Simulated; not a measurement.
**CH₅B₂N: single points with varied inputs**

How do the results and run time of CH₅B₂N respond when the settings are drawn wide?

Computed with an electronic-structure code, Gaussian basis. Level: the settings change from run to run.

1 further run of the same task is left out (it didn't finish).

## Step 1: The geometry

The geometry comes from an earlier relaxation with PBE0-D4 in a triple-zeta def2 set; it is a stationary point, not always the lowest conformer.

SMILES `BC=NB`, 9 atoms, charge 0, spin multiplicity 1.

Atoms are counted from 1 here; the program's logs count them from 0.

Bond lengths: B1–C2 1.561 Å, B1–H5 1.195 Å, B1–H6 1.192 Å, C2–N3 1.258 Å, C2–H7 1.098 Å, N3–B4 1.342 Å, B4–H8 1.197 Å, B4–H9 1.197 Å. Angles: C2–B1–H5 120.2°, C2–B1–H6 118.6°, H5–B1–H6 121.2°, B1–C2–N3 121.4°, B1–C2–H7 121.3°, N3–C2–H7 117.3°, C2–N3–B4 178.6°, N3–B4–H8 118.6°, N3–B4–H9 118.6°, H8–B4–H9 122.8°.

Coordinates:

```xyz
9
CH5B2N
B     0.77521    1.32584   -0.90503
C    -0.18332    0.09542   -0.84615
N    -0.35502   -0.55248    0.21893
B    -0.51580   -1.22331    1.37015
H     0.93248    1.91618   -1.93148
H     1.34133    1.65699    0.09072
H    -0.73335   -0.24156   -1.73410
H     0.21397   -2.14331    1.60374
H    -1.38700   -0.87987    2.11623
```

## Step 2: revPBE0/cc-pVDZ

This run has D3(BJ) dispersion, high accuracy, the search for lower states set to full.

in.yaml reads:

```yaml
crystal:
  periodic: [false, false, false]
  atoms:
    - {symbol: B, position_ang: [0.775211, 1.325837, -0.905027]}
    - {symbol: C, position_ang: [-0.183316, 0.095422, -0.846153]}
    - {symbol: N, position_ang: [-0.355022, -0.552482, 0.218926]}
    - {symbol: B, position_ang: [-0.515803, -1.223309, 1.370147]}
    - {symbol: H, position_ang: [0.932480, 1.916178, -1.931481]}
    - {symbol: H, position_ang: [1.341331, 1.656991, 0.090719]}
    - {symbol: H, position_ang: [-0.733352, -0.241557, -1.734098]}
    - {symbol: H, position_ang: [0.213972, -2.143313, 1.603737]}
    - {symbol: H, position_ang: [-1.387000, -0.879868, 2.116230]}
basis:
  gaussian: {orbitals: cc-pVDZ}
hamiltonian: {xc: {name: revPBE0}, dispersion: d3bj}
accuracy: high
scf: {lower_state_search: full}
output: {forces: true}
```

Started as:

```bash
$ dft run in.yaml --threads 2 --pin off --events-out ev --progress --plain --max-ram 4352MiB
```

The log of the run:

```text
Functional definition: revPBE0
  name "revPBE0"
  cite "Zhang & Yang, Phys. Rev. Lett. 80, 890 (1998) doi:10.1103/PhysRevLett.80.890"
  cite "Adamo & Barone, J. Chem. Phys. 110, 6158 (1999) doi:10.1063/1.478522"
  cite "Perdew, Burke & Ernzerhof, Phys. Rev. Lett. 77, 3865 (1996) doi:10.1103/PhysRevLett.77.3865"
  parameter a = 0.25
  parameter kappa = 1.245
  parameter beta = 0.06672455060314922
  exchange = (1 - a)*pbe_x(kappa = kappa, mu = beta*pi^2/3) + a*exact_x
  correlation = pbe_c(beta = beta)
1896 factors; integrals over basis functions are off by at most 2.9e-9 eV
mean field evaluation 1: about -3955.8004 eV, gradient 3.3e1 eV
mean field evaluation 2: about -3955.7989 eV, gradient 3.3e1 eV
mean field evaluation 4: about -3958.3050 eV, gradient 1.0e1 eV
mean field evaluation 8: about -3958.5354 eV, gradient 1.5e-1 eV
mean field evaluation 16: about -3958.5355 eV, gradient 9.1e-6 eV
mean field -3958.53550973 eV, -145.4734967908 hartree, gradient 2.8e-8 eV, S^2 0.000000; 0 other end points of the search recorded, 0 dependent functions left out
the calculation of the forces begins
reference -3958.53551310 eV, -145.4734969146 hartree; 14, 14 occupied and 67, 67 virtual orbitals, 1896 factors
Total energy: -3958.84419846 eV, -145.4848408925 hartree
Atom 0 at     0.775211     1.325837    -0.905027 Å, force    -0.027230    -0.032403    -0.005724 eV/Å
Atom 1 at    -0.183316     0.095422    -0.846153 Å, force     0.071906     0.245612    -0.380056 eV/Å
Atom 2 at    -0.355022    -0.552482     0.218926 Å, force    -0.026719    -0.122360     0.221694 eV/Å
Atom 3 at    -0.515803    -1.223309     1.370147 Å, force    -0.028964    -0.110077     0.180964 eV/Å
Atom 4 at     0.932480     1.916178    -1.931481 Å, force     0.035250     0.143760    -0.256179 eV/Å
Atom 5 at     1.341331     1.656991     0.090719 Å, force     0.142887     0.080942     0.256110 eV/Å
Atom 6 at    -0.733352    -0.241557    -1.734098 Å, force    -0.136319    -0.078926    -0.232955 eV/Å
Atom 7 at     0.213972    -2.143313     1.603737 Å, force     0.172094    -0.211269     0.048258 eV/Å
Atom 8 at    -1.387000    -0.879868     2.116230 Å, force    -0.202905     0.084720     0.167887 eV/Å
Dipole moment:    -0.010568     0.098660    -0.275668 e Å
```

Run time: 4 s. Hardware: 2 threads of Arm Neoverse V1, shared host.

Largest force 0.458 eV/Å, dipole 1.41 D.

## Step 3: B3LYP5/x2c-TZVPPall

This run has multiplicity 3, restricted open-shell orbitals, a grid of angular degree 11, a point charge of 0.50 e beside it, relativity set to none.

Edit in.yaml of step 2 so:

```diff
@@ -13,6 +13,5 @@
 basis:
-  gaussian: {orbitals: cc-pVDZ}
-hamiltonian: {xc: {name: revPBE0}, dispersion: d3bj}
-accuracy: high
-scf: {lower_state_search: full}
+  gaussian: {orbitals: x2c-TZVPPall, final_grid: {core_spheres: 5, valence_spheres: 4, degree: 11}, point_charges: [{charge: 0.50, position_ang: [5.865, 0.139, 0.597]}]}
+magnetization: {spin_polarized: false, initial_magnetization: 2}
+hamiltonian: {xc: {name: B3LYP5}, pseudopotentials: {relativity: none}}
 output: {forces: true}
```

Launched as before.

The log of the run:

```text
Functional definition: B3LYP5
  name "B3LYP5"
  cite "Stephens, Devlin, Chabalowski & Frisch, J. Phys. Chem. 98, 11623 (1994) doi:10.1021/j100096a001"
  cite "Becke, Phys. Rev. A 38, 3098 (1988) doi:10.1103/PhysRevA.38.3098"
  cite "Lee, Yang & Parr, Phys. Rev. B 37, 785 (1988) doi:10.1103/PhysRevB.37.785"
  cite "Vosko, Wilk & Nusair, Can. J. Phys. 58, 1200 (1980) doi:10.1139/p80-159"
  parameter a0 = 0.2
  parameter ax = 0.72
  parameter ac = 0.81
  exchange = (1 - a0 - ax)*slater_x + ax*b88_x + a0*exact_x
  correlation = (1 - ac)*vwn5_c + ac*lyp_c
970 factors; their error is unknown
mean field evaluation 1: about -3951.7700 eV, gradient 4.3e1 eV
mean field evaluation 2: about -3946.2368 eV, gradient 6.0e1 eV
mean field evaluation 4: about -3956.5075 eV, gradient 6.7e0 eV
mean field evaluation 8: about -3956.6465 eV, gradient 9.6e-2 eV
mean field evaluation 16: about -3956.6318 eV, gradient 6.0e-4 eV
mean field -3956.63177882 eV, -145.4035359705 hartree, gradient 1.1e-5 eV, S^2 2.000000; 2 other end points of the search recorded, 0 dependent functions left out
the calculation of the forces begins
reference -3956.63211858 eV, -145.4035484564 hartree; 15, 13 occupied and 179, 181 virtual orbitals, 970 factors
WARN: the results are in doubt because the basis set is contracted for relativity, which is off
Total energy: -3956.63211858 eV, -145.4035484564 hartree
Atom 0 at     0.775211     1.325837    -0.905027 Å, force     0.099176     0.145270    -0.100754 eV/Å
Atom 1 at    -0.183316     0.095422    -0.846153 Å, force     0.355371     0.457677    -0.190508 eV/Å
Atom 2 at    -0.355022    -0.552482     0.218926 Å, force     0.199120     1.369596    -2.718147 eV/Å
Atom 3 at    -0.515803    -1.223309     1.370147 Å, force    -0.417047    -1.582176     2.884301 eV/Å
Atom 4 at     0.932480     1.916178    -1.931481 Å, force    -0.229585    -0.269143    -0.028590 eV/Å
Atom 5 at     1.341331     1.656991     0.090719 Å, force    -0.112386    -0.183521     0.020469 eV/Å
Atom 6 at    -0.733352    -0.241557    -1.734098 Å, force     0.116376     0.198459    -0.059731 eV/Å
Atom 7 at     0.213972    -2.143313     1.603737 Å, force    -0.097923     0.014429     0.141877 eV/Å
Atom 8 at    -1.387000    -0.879868     2.116230 Å, force     0.106944    -0.163890     0.060423 eV/Å
Dipole moment:    -0.364471    -0.347504    -0.032990 e Å
In doubt: the basis set is contracted for relativity, which is off
```

It took 4 s on 2 threads of Arm Neoverse V1, shared host; peak memory 0.43 GiB.

Largest force 3.316 eV/Å, dipole 2.42 D. The log holds a warning on this run.

## Step 4: PBE0-DH/x2c-TZVPPall

Options: the search for lower states set to full.

Edit in.yaml of step 3 so:

```diff
@@ -13,5 +13,4 @@
 basis:
-  gaussian: {orbitals: x2c-TZVPPall, final_grid: {core_spheres: 5, valence_spheres: 4, degree: 11}, point_charges: [{charge: 0.50, position_ang: [5.865, 0.139, 0.597]}]}
-magnetization: {spin_polarized: false, initial_magnetization: 2}
-hamiltonian: {xc: {name: B3LYP5}, pseudopotentials: {relativity: none}}
-output: {forces: true}
+  gaussian: {orbitals: x2c-TZVPPall}
+hamiltonian: {xc: {name: PBE0-DH}}
+scf: {lower_state_search: full}
```

Launched as before.

The log of the run:

```text
Functional definition: PBE0-DH
  name "PBE0-DH"
  cite "Brémond & Adamo, J. Chem. Phys. 135, 024106 (2011) doi:10.1063/1.3604569"
  cite "Perdew, Burke & Ernzerhof, Phys. Rev. Lett. 77, 3865 (1996) doi:10.1103/PhysRevLett.77.3865"
  parameter a = 1/2
  parameter c = 1/8
  exchange = (1 - a)*pbe_x + a*exact_x
  correlation = (1 - c)*pbe_c + c*(mp2_os + mp2_ss)
1148 factors; integrals over basis functions are off by at most 8.5e-4 eV
mean field evaluation 1: about -3952.5059 eV, gradient 3.7e1 eV
mean field evaluation 2: about -3952.5051 eV, gradient 3.7e1 eV
mean field evaluation 4: about -3955.4179 eV, gradient 7.3e0 eV
mean field evaluation 8: about -3955.5295 eV, gradient 1.0e-1 eV
mean field evaluation 16: about -3955.5296 eV, gradient 1.7e-5 eV
mean field -3955.52958712 eV, -145.3630311724 hartree, gradient 5.6e-6 eV, S^2 0.000000; 0 other end points of the search recorded, 0 dependent functions left out
4 core orbitals not correlated: weight in the atoms' cores, before any rotation towards them, 1.000 or more for the frozen orbitals, at most 0.000 for the correlated occupied ones
reference -3955.52961078 eV, -145.3630320419 hartree; 10, 10 occupied and 180, 180 virtual orbitals, 1148 factors
second order -18.95381664 eV of doubles, -0.00000000 eV of singles
Total energy: -3957.89883786 eV, -145.4500995312 hartree
Relativity: scalar
```

Run time: 4.2 s. Hardware: 2 threads of Arm Neoverse V1, shared host; peak memory 0.35 GiB.

## Step 5: SVWN5/STO-3G

This run has unrestricted orbitals, high accuracy.

Edit in.yaml of step 4 so:

```diff
@@ -13,4 +13,6 @@
 basis:
-  gaussian: {orbitals: x2c-TZVPPall}
-hamiltonian: {xc: {name: PBE0-DH}}
-scf: {lower_state_search: full}
+  gaussian: {orbitals: STO-3G}
+magnetization: {spin_polarized: true, initial_magnetization: 0}
+hamiltonian: {xc: {name: SVWN5}}
+accuracy: high
+output: {forces: true}
```

Same command.

The log of the run:

```text
Functional definition: SVWN5
  name "SVWN5"
  cite "Dirac, Proc. Camb. Phil. Soc. 26, 376 (1930) doi:10.1017/S0305004100016108"
  cite "Slater, Phys. Rev. 81, 385 (1951) doi:10.1103/PhysRev.81.385"
  cite "Vosko, Wilk & Nusair, Can. J. Phys. 58, 1200 (1980) doi:10.1139/p80-159"
  exchange = slater_x
  correlation = vwn5_c
486 factors; integrals over basis functions are off by at most 2.1e-8 eV
mean field evaluation 1: about -3871.7636 eV, gradient 7.7e0 eV
mean field evaluation 2: about -3870.3442 eV, gradient 1.6e1 eV
mean field evaluation 4: about -3872.1820 eV, gradient 9.1e-1 eV
mean field evaluation 8: about -3872.0449 eV, gradient 3.7e-2 eV
mean field evaluation 16: about -3872.0449 eV, gradient 1.7e-7 eV
mean field -3872.04488253 eV, -142.2950248667 hartree, gradient 2.2e-8 eV, S^2 0.000000; 0 other end points of the search recorded, 0 dependent functions left out
the calculation of the forces begins
reference -3872.04488480 eV, -142.2950249501 hartree; 14, 14 occupied and 11, 11 virtual orbitals, 486 factors
Total energy: -3872.04488480 eV, -142.2950249501 hartree
Atom 0 at     0.775211     1.325837    -0.905027 Å, force     0.089020     0.137566    -0.062966 eV/Å
Atom 1 at    -0.183316     0.095422    -0.846153 Å, force     1.090222     2.461387    -2.689388 eV/Å
Atom 2 at    -0.355022    -0.552482     0.218926 Å, force    -0.559706    -2.127966     3.522425 eV/Å
Atom 3 at    -0.515803    -1.223309     1.370147 Å, force    -0.032713    -0.119633     0.190268 eV/Å
Atom 4 at     0.932480     1.916178    -1.931481 Å, force    -0.080087    -0.270181     0.449344 eV/Å
Atom 5 at     1.341331     1.656991     0.090719 Å, force    -0.222410    -0.126414    -0.406723 eV/Å
Atom 6 at    -0.733352    -0.241557    -1.734098 Å, force    -0.337828    -0.175709    -0.625807 eV/Å
Atom 7 at     0.213972    -2.143313     1.603737 Å, force    -0.360875     0.416169    -0.064291 eV/Å
Atom 8 at    -1.387000    -0.879868     2.116230 Å, force     0.414377    -0.195219    -0.312861 eV/Å
Dipole moment:    -0.032176     0.056189    -0.239410 e Å
```

It took 1.4 s on 2 threads of Arm Neoverse V1, shared host.

Largest force 4.153 eV/Å, dipole 1.19 D, ⟨S²⟩ 0.000.

[end of part 1 of 2]
